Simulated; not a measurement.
**CH5AsSi: a few dozen steps of dynamics**

What does CH5AsSi do in its first 15 fs with a Nosé-Hoover thermostat, with the temperature set to 300 K?

Program: an electronic-structure code, Gaussian basis. Level of theory: r2SCAN/6-31G* with rVV10 dispersion. These are calculated values, not measurements.

## Step 1: Structure used throughout

An earlier PBE0-D4 in a triple-zeta def2 set relaxation fixed the geometry.

8 atoms, charge 0, spin multiplicity 1.

Atoms are counted from 1 here; the program's logs count them from 0.

Bond lengths: C1–Si2 1.843 Å, C1–As3 2.046 Å, C1–H4 1.084 Å, C1–H5 1.086 Å, Si2–As3 2.317 Å, Si2–H6 1.480 Å, Si2–H7 1.479 Å, As3–H8 1.526 Å. Angles: Si2–C1–As3 72.9°, Si2–C1–H4 121.0°, Si2–C1–H5 118.1°, As3–C1–H4 114.8°, As3–C1–H5 110.5°, H4–C1–H5 112.8°, C1–Si2–As3 57.6°, C1–Si2–H6 117.5°, C1–Si2–H7 118.2°, As3–Si2–H6 118.8°, As3–Si2–H7 119.8°, H6–Si2–H7 113.8°, C1–As3–Si2 49.5°, C1–As3–H8 92.8°, Si2–As3–H8 89.3°.

## Step 2: The run

in.yaml reads:

```yaml
crystal:
  periodic: [false, false, false]
  atoms:
    - {symbol: C, position_ang: [-0.770289, 0.017894, -0.575993]}
    - {symbol: Si, position_ang: [0.707832, 0.663140, 0.315663]}
    - {symbol: As, position_ang: [-0.538107, -1.122687, 1.107201]}
    - {symbol: H, position_ang: [-0.667219, -0.524028, -1.509291]}
    - {symbol: H, position_ang: [-1.690682, 0.591835, -0.522289]}
    - {symbol: H, position_ang: [0.581297, 1.973921, 0.990481]}
    - {symbol: H, position_ang: [2.040832, 0.422339, -0.277138]}
    - {symbol: H, position_ang: [0.428436, -2.079414, 0.415567]}
basis:
  gaussian: {orbitals: "6-31G*"}
hamiltonian: {xc: {name: r2SCAN}, dispersion: rvv10}
md: {timestep: 0.5 fs, n_steps: 30, ensemble: nvt_nose_hoover, temperature: 300, initial_velocities: maxwell_boltzmann, seed: 927}
```

Launch:

```bash
dft run in.yaml --threads 2 --pin off --events-out ev --progress --plain --max-ram 4352MiB
```

The program printed:

```text
Functional definition: r2SCAN+rVV10
  name "r2SCAN+rVV10"
  cite "Furness, Kaplan, Ning, Perdew & Sun, J. Phys. Chem. Lett. 11, 8208 (2020) doi:10.1021/acs.jpclett.0c02405"
  cite "Furness, Kaplan, Ning, Perdew & Sun, J. Phys. Chem. Lett. 11, 9248 (2020) doi:10.1021/acs.jpclett.0c03077"
  cite "Vydrov & Van Voorhis, J. Chem. Phys. 133, 244103 (2010) doi:10.1063/1.3521275"
  cite "Sabatini, Gorni & de Gironcoli, Phys. Rev. B 87, 041108(R) (2013) doi:10.1103/PhysRevB.87.041108"
  cite "Ning et al., Phys. Rev. B 106, 075422 (2022) doi:10.1103/PhysRevB.106.075422"
  parent "r2scan"
  parameter k0 = 0.174
  parameter k1 = 0.065
  parameter a1 = 4.9479
  exchange = r2scan_x(k0 = k0, k1 = k1, a1 = a1)
  correlation = r2scan_c + rvv10(11.95, 0.0093)
964 factors; their error is unknown
mean field evaluation 1: about -69819.1504 eV, gradient 4.6e1 eV
mean field evaluation 2: about -69807.1169 eV, gradient 7.3e1 eV
mean field evaluation 4: about -69824.2664 eV, gradient 3.3e0 eV
mean field evaluation 8: about -69824.3059 eV, gradient 2.6e-1 eV
mean field evaluation 16: about -69824.2051 eV, gradient 4.2e-4 eV
mean field -69824.20511286 eV, -2565.9922093517 hartree, gradient 1.2e-5 eV, S^2 0.000000; 0 other end points of the search recorded, 0 dependent functions left out
the calculation of the forces begins
reference -69824.20512233 eV, -2565.9922096997 hartree; 29, 29 occupied and 50, 50 virtual orbitals, 964 factors
md step     0: t =     0.00 fs  T =   300.0 K  F+E_penalty+E_count = -69824.20511286 eV  E_kin = 0.232668 eV  conserved = -69823.97244487 eV  (29 SCF iters)
these checks for a lower state are left out or cut short: starts, cluster_reference, orbital_swaps, neighbouring_geometries, increment
964 factors; their error is unknown
mean field -69824.20249460 eV, -2565.9921131321 hartree, gradient 2.5e-5 eV, S^2 0.000000; 0 other end points of the search recorded, 0 dependent functions left out
the calculation of the forces begins
reference -69824.20250407 eV, -2565.9921134801 hartree; 29, 29 occupied and 50, 50 virtual orbitals, 964 factors
md step     1: t =     0.50 fs  T =   296.7 K  F+E_penalty+E_count = -69824.20249460 eV  E_kin = 0.230118 eV  conserved = -69823.97237645 eV  (31 SCF iters)
these checks for a lower state are left out or cut short: starts, cluster_reference, orbital_swaps, neighbouring_geometries, increment
964 factors; their error is unknown
mean field evaluation 32: about -69824.1881 eV, gradient 2.5e-5 eV
mean field -69824.18805063 eV, -2565.9915823261 hartree, gradient 2.5e-5 eV, S^2 0.000000; 0 other end points of the search recorded, 0 dependent functions left out
the calculation of the forces begins
reference -69824.18806010 eV, -2565.9915826741 hartree; 29, 29 occupied and 50, 50 virtual orbitals, 964 factors
md step     2: t =     1.00 fs  T =   278.3 K  F+E_penalty+E_count = -69824.18805063 eV  E_kin = 0.215870 eV  conserved = -69823.97218120 eV  (31 SCF iters)
[... from here on, the SCF cycles and remarks between the steps are left out ...]
md step     3: t =     1.50 fs  T =   248.6 K  F+E_penalty+E_count = -69824.16471250 eV  E_kin = 0.192802 eV  conserved = -69823.97191184 eV  (31 SCF iters)
md step     4: t =     2.00 fs  T =   212.8 K  F+E_penalty+E_count = -69824.13663182 eV  E_kin = 0.165010 eV  conserved = -69823.97162504 eV  (31 SCF iters)
md step     5: t =     2.50 fs  T =   176.5 K  F+E_penalty+E_count = -69824.10828653 eV  E_kin = 0.136924 eV  conserved = -69823.97137063 eV  (31 SCF iters)
md step     6: t =     3.00 fs  T =   145.1 K  F+E_penalty+E_count = -69824.08368587 eV  E_kin = 0.112516 eV  conserved = -69823.97118357 eV  (31 SCF iters)
md step     7: t =     3.50 fs  T =   122.1 K  F+E_penalty+E_count = -69824.06579211 eV  E_kin = 0.094729 eV  conserved = -69823.97108415 eV  (31 SCF iters)
md step     8: t =     4.00 fs  T =   109.8 K  F+E_penalty+E_count = -69824.05619412 eV  E_kin = 0.085149 eV  conserved = -69823.97107566 eV  (31 SCF iters)
md step     9: t =     4.50 fs  T =   108.2 K  F+E_penalty+E_count = -69824.05504274 eV  E_kin = 0.083937 eV  conserved = -69823.97114733 eV  (31 SCF iters)
md step    10: t =     5.00 fs  T =   116.0 K  F+E_penalty+E_count = -69824.06121742 eV  E_kin = 0.089996 eV  conserved = -69823.97127752 eV  (31 SCF iters)
md step    11: t =     5.50 fs  T =   130.6 K  F+E_penalty+E_count = -69824.07267562 eV  E_kin = 0.101314 eV  conserved = -69823.97143738 eV  (31 SCF iters)
md step    12: t =     6.00 fs  T =   148.8 K  F+E_penalty+E_count = -69824.08691220 eV  E_kin = 0.115414 eV  conserved = -69823.97159833 eV  (30 SCF iters)
md step    13: t =     6.50 fs  T =   167.4 K  F+E_penalty+E_count = -69824.10141867 eV  E_kin = 0.129811 eV  conserved = -69823.97173797 eV  (30 SCF iters)
md step    14: t =     7.00 fs  T =   183.5 K  F+E_penalty+E_count = -69824.11403179 eV  E_kin = 0.142352 eV  conserved = -69823.97184751 eV  (30 SCF iters)
md step    15: t =     7.50 fs  T =   195.2 K  F+E_penalty+E_count = -69824.12308261 eV  E_kin = 0.151364 eV  conserved = -69823.97192989 eV  (31 SCF iters)
md step    16: t =     8.00 fs  T =   200.7 K  F+E_penalty+E_count = -69824.12736689 eV  E_kin = 0.155636 eV  conserved = -69823.97198998 eV  (30 SCF iters)
md step    17: t =     8.50 fs  T =   199.0 K  F+E_penalty+E_count = -69824.12607976 eV  E_kin = 0.154367 eV  conserved = -69823.97202234 eV  (31 SCF iters)
md step    18: t =     9.00 fs  T =   189.9 K  F+E_penalty+E_count = -69824.11889936 eV  E_kin = 0.147255 eV  conserved = -69823.97200584 eV  (48 SCF iters)
md step    19: t =     9.50 fs  T =   173.8 K  F+E_penalty+E_count = -69824.10629161 eV  E_kin = 0.134790 eV  conserved = -69823.97191364 eV  (31 SCF iters)
md step    20: t =    10.00 fs  T =   152.9 K  F+E_penalty+E_count = -69824.08987540 eV  E_kin = 0.118598 eV  conserved = -69823.97173831 eV  (30 SCF iters)
md step    21: t =    10.50 fs  T =   130.9 K  F+E_penalty+E_count = -69824.07250044 eV  E_kin = 0.101497 eV  conserved = -69823.97150979 eV  (31 SCF iters)
md step    22: t =    11.00 fs  T =   112.2 K  F+E_penalty+E_count = -69824.05777640 eV  E_kin = 0.087032 eV  conserved = -69823.97129202 eV  (31 SCF iters)
md step    23: t =    11.50 fs  T =   101.3 K  F+E_penalty+E_count = -69824.04909941 eV  E_kin = 0.078528 eV  conserved = -69823.97115787 eV  (31 SCF iters)
md step    24: t =    12.00 fs  T =   100.6 K  F+E_penalty+E_count = -69824.04855186 eV  E_kin = 0.078022 eV  conserved = -69823.97115520 eV  (31 SCF iters)
md step    25: t =    12.50 fs  T =   110.3 K  F+E_penalty+E_count = -69824.05617439 eV  E_kin = 0.085558 eV  conserved = -69823.97128548 eV  (31 SCF iters)
md step    26: t =    13.00 fs  T =   127.8 K  F+E_penalty+E_count = -69824.06992861 eV  E_kin = 0.099144 eV  conserved = -69823.97150667 eV  (31 SCF iters)
md step    27: t =    13.50 fs  T =   148.7 K  F+E_penalty+E_count = -69824.08632164 eV  E_kin = 0.115353 eV  conserved = -69823.97175423 eV  (31 SCF iters)
md step    28: t =    14.00 fs  T =   168.0 K  F+E_penalty+E_count = -69824.10138393 eV  E_kin = 0.130279 eV  conserved = -69823.97196677 eV  (31 SCF iters)
md step    29: t =    14.50 fs  T =   181.1 K  F+E_penalty+E_count = -69824.11162335 eV  E_kin = 0.140469 eV  conserved = -69823.97210319 eV  (31 SCF iters)
these checks for a lower state are left out or cut short: starts, cluster_reference, orbital_swaps, neighbouring_geometries, increment
964 factors; their error is unknown
mean field -69824.11469484 eV, -2565.9888865506 hartree, gradient 2.7e-5 eV, S^2 0.000000; 0 other end points of the search recorded, 0 dependent functions left out
the calculation of the forces begins
reference -69824.11470435 eV, -2565.9888869001 hartree; 29, 29 occupied and 50, 50 virtual orbitals, 964 factors
964 factors; their error is unknown
mean field evaluation 256: about -69824.2170 eV, gradient 9.4e-5 eV
mean field -69824.11469484 eV, -2565.9888865506 hartree, gradient 2.7e-5 eV, S^2 0.000000; 1 other end points of the search recorded, 0 dependent functions left out
the calculation of the forces begins
reference -69824.11470435 eV, -2565.9888869001 hartree; 29, 29 occupied and 50, 50 virtual orbitals, 964 factors
md step    30: t =    15.00 fs  T =   185.1 K  F+E_penalty+E_count = -69824.11469484 eV  E_kin = 0.143591 eV  conserved = -69823.97214727 eV  (49 SCF iters)
Total energy: -69824.11470435 eV, -2565.9888869001 hartree
Atom 0 at    -0.758920     0.012198    -0.590441 Å, force    -1.014308     0.435489    -0.379096 eV/Å
Atom 1 at     0.721284     0.674903     0.316627 Å, force    -0.016429    -0.387708    -0.512751 eV/Å
Atom 2 at    -0.539159    -1.125757     1.112275 Å, force    -0.311997     0.172626     0.090917 eV/Å
Atom 3 at    -0.690114    -0.514733    -1.552104 Å, force     0.305085    -0.064725     0.369948 eV/Å
Atom 4 at    -1.714826     0.578316    -0.589529 Å, force     0.575641    -0.199019     0.236711 eV/Å
Atom 5 at     0.480102     1.928693     1.045724 Å, force     0.061268     0.220868     0.142384 eV/Å
Atom 6 at     2.018217     0.600253    -0.413104 Å, force    -0.016835    -0.044614     0.203420 eV/Å
Atom 7 at     0.167245    -2.239606     0.374492 Å, force     0.417574    -0.132916    -0.151532 eV/Å
Dipole moment:     0.079738     0.086283    -0.214220 e Å
```

Wall time 1.9 min (2 threads of Arm Neoverse V2, shared host); peak memory 0.37 GiB.

## Step 3: Frames and traces

One row in 2; energies are counted from the first frame:

| time (fs) | T (K) | potential (meV) | conserved (meV) | Si2–H7 (Å) |
| --- | --- | --- | --- | --- |
| 0.0 | 300 | 0.0 | 0.00 | 1.479 |
| 1.0 | 278 | 17.1 | 0.26 | 1.514 |
| 2.0 | 213 | 68.5 | 0.82 | 1.544 |
| 3.0 | 145 | 121.4 | 1.26 | 1.565 |
| 4.0 | 110 | 148.9 | 1.37 | 1.573 |
| 5.0 | 116 | 143.9 | 1.17 | 1.568 |
| 6.0 | 149 | 118.2 | 0.85 | 1.550 |
| 7.0 | 184 | 91.1 | 0.60 | 1.522 |
| 8.0 | 201 | 77.7 | 0.46 | 1.487 |
| 9.0 | 190 | 86.2 | 0.44 | 1.452 |
| 10.0 | 153 | 115.2 | 0.71 | 1.423 |
| 11.0 | 112 | 147.3 | 1.15 | 1.407 |
| 12.0 | 101 | 156.6 | 1.29 | 1.407 |
| 13.0 | 128 | 135.2 | 0.94 | 1.425 |
| 14.0 | 168 | 103.7 | 0.48 | 1.454 |
| 15.0 | 185 | 90.4 | 0.30 | 1.490 |

Positions (Å) and forces (eV/Å) at 15.0 fs:

```xyz
8

C    -0.759    0.012   -0.590   -1.014    0.435   -0.379
Si    0.721    0.675    0.317   -0.016   -0.388   -0.513
As   -0.539   -1.126    1.112   -0.312    0.173    0.091
H    -0.690   -0.515   -1.552    0.305   -0.065    0.370
H    -1.715    0.578   -0.590    0.576   -0.199    0.237
H     0.480    1.929    1.046    0.061    0.221    0.142
H     2.018    0.600   -0.413   -0.017   -0.045    0.203
H     0.167   -2.240    0.374    0.418   -0.133   -0.152
```

## Step 4: Outcome

| quantity | value |
| --- | --- |
| length | 30 steps of 0.5 fs |
| temperature, first and last frame | 300, 185 K |
| temperature, second half | mean 155 K, from 101 to 201 K |
| swing of the potential | 157 meV |
| largest change of the conserved energy | 1.37 meV |
| range of Si2–H7 | 1.405 to 1.573 Å |

From 300 K at the start the temperature swings between 101 and 300 K: with 8 atoms it has no steady value yet; starting near a minimum, about half of the kinetic energy flows into the potential. The conserved energy moves by 1.37 meV, 0.9 % of the potential's swing, so the step is short enough for this stretch. Si2–H7 swings most, by 0.17 Å; no bond breaks. A run of 15 fs gives no averages.
